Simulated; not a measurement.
# GaIr4: one candidate of a structure search, part 4 of 4

The task: take a trial cell of GaIr4 to zero force and stress.

DFT PBE, scalar-relativistic, plane waves, PAW. The steps go on from the part before.

## Step 6: Changing settings: ecutwfc 500 eV, dr2_threshold 1.0e-11

The input, input.yaml:

```yaml
crystal:
  lattice:
    - [2.7770044451, 0.0, 0.0]
    - [-1.3885022225, 2.4049563959, 0.0]
    - [0.0, 0.0, 10.8741492977]
  atoms:
    - { symbol: Ga, position: [0.0, 0.0, 0.0] }
    - { symbol: Ir, position: [0.3333333333, 0.6666666667, 0.8076495639] }
    - { symbol: Ir, position: [0.3333333333, 0.6666666667, 0.3978922334] }
    - { symbol: Ir, position: [0.6666666667, 0.3333333333, 0.1923504361] }
    - { symbol: Ir, position: [0.6666666667, 0.3333333333, 0.6021077666] }
basis:
  ecutwfc: "500 eV"
kpoints:
  mp_grid: { grid: [18, 18, 4] }
hamiltonian:
  xc: pbe
scf:
  occupations: { method: gaussian, width: 0.1 }
  convergence: { dr2_threshold: 1.0e-11 }
output:
  forces: true
  eigenvalues: true
  stress: true
```

Launch:

```
$ dft run input.yaml --threads 1 --pin off --max-ram 2560MiB --backend cpu --events-out ev --progress --plain --runs-dir out
```

What it wrote, cut to the lines that bear on the results:

```text
Warning: RAYON_NUM_THREADS=1 ignored (pool sized by the plan → 1); use --threads N
[...]
Pseudopotentials: kind: paw
Pseudopotential: Ga, paw, valence charge 13, recommended cutoff 420 eV (normal), Ga.paw
Pseudopotential: Ir, paw, valence charge 17, recommended cutoff 420 eV (normal), Ir.paw
Functional definition: PBE
[...]
Crystal: 5 atoms, lattice volume = 72.624 Å³
[...]
  atom   2  Ir    -0.00000000    -0.00000000    -0.00234533
  atom   3  Ir    -0.00000000    -0.00000000    -0.00145217
  atom   4  Ir     0.00000000     0.00000000     0.00234533
  atom   5  Ir     0.00000000     0.00000000     0.00145217
[...]
--- Stress (GPa, compression-positive) ---
       -0.019396      -0.000000      -0.000000
       -0.000000      -0.019396      -0.000000
       -0.000000      -0.000000      -0.038482
  P = ⅓ Tr σ = -0.0258 GPa (-0.258 kbar)
--- Band table (eV; the first three rows and the last of 138) ---
[...]
```

Wall time 76 s (1 thread of Intel Xeon at 2.50GHz (Skylake/Cascade Lake), shared host); peak memory 0.69 GiB.

```tsv
run	ending	energy change	pressure (GPa)	gap (eV)	force (eV/Å)	cycles	time
step 5	converged	0	0.0	0.00	0.00	-	4.9 min
variant	converged	-2.2 meV/atom	0.0	0.00	0.00	11	76 s
```

Changing the cutoff and convergence setting moves the energy by -2.2 meV/atom. More plane waves (500 against 420 eV) lower the energy, so the reference carries at least that much basis error.

## Step 7: What came out

The summary covers parts 1 to 4. Changes of volume or cell count from the first structure of part 1.

```
                              quantity                                                                        value
symmetry at the end (tolerance 0.05 Å)                                                  space group P-3m1 (No. 164)
                     conventional cell  a = 2.777 Å, b = 2.777 Å, c = 10.874 Å, α = 90.00°, β = 90.00°, γ = 120.00°
                                volume                                                                14.52 Å³/atom
              energy over the elements                                                                -0.03 eV/atom
                       gap on the mesh                                                                 none (metal)
```

The space group P-3m1 (No. 164) is kept, and the volume per atom grows by 7.5 % from the first guess. The formation energy of this structure is too near zero to say whether it is bound against the elements. No finished test with a distortion of lower symmetry is shown, so the end may be a saddle point. Spin-orbit coupling is left out for Ir. Where forces pass 15 eV/Å atoms stand far too close, the PAW spheres overlap strongly and those numbers are rough. Other magnetic orders were not searched.
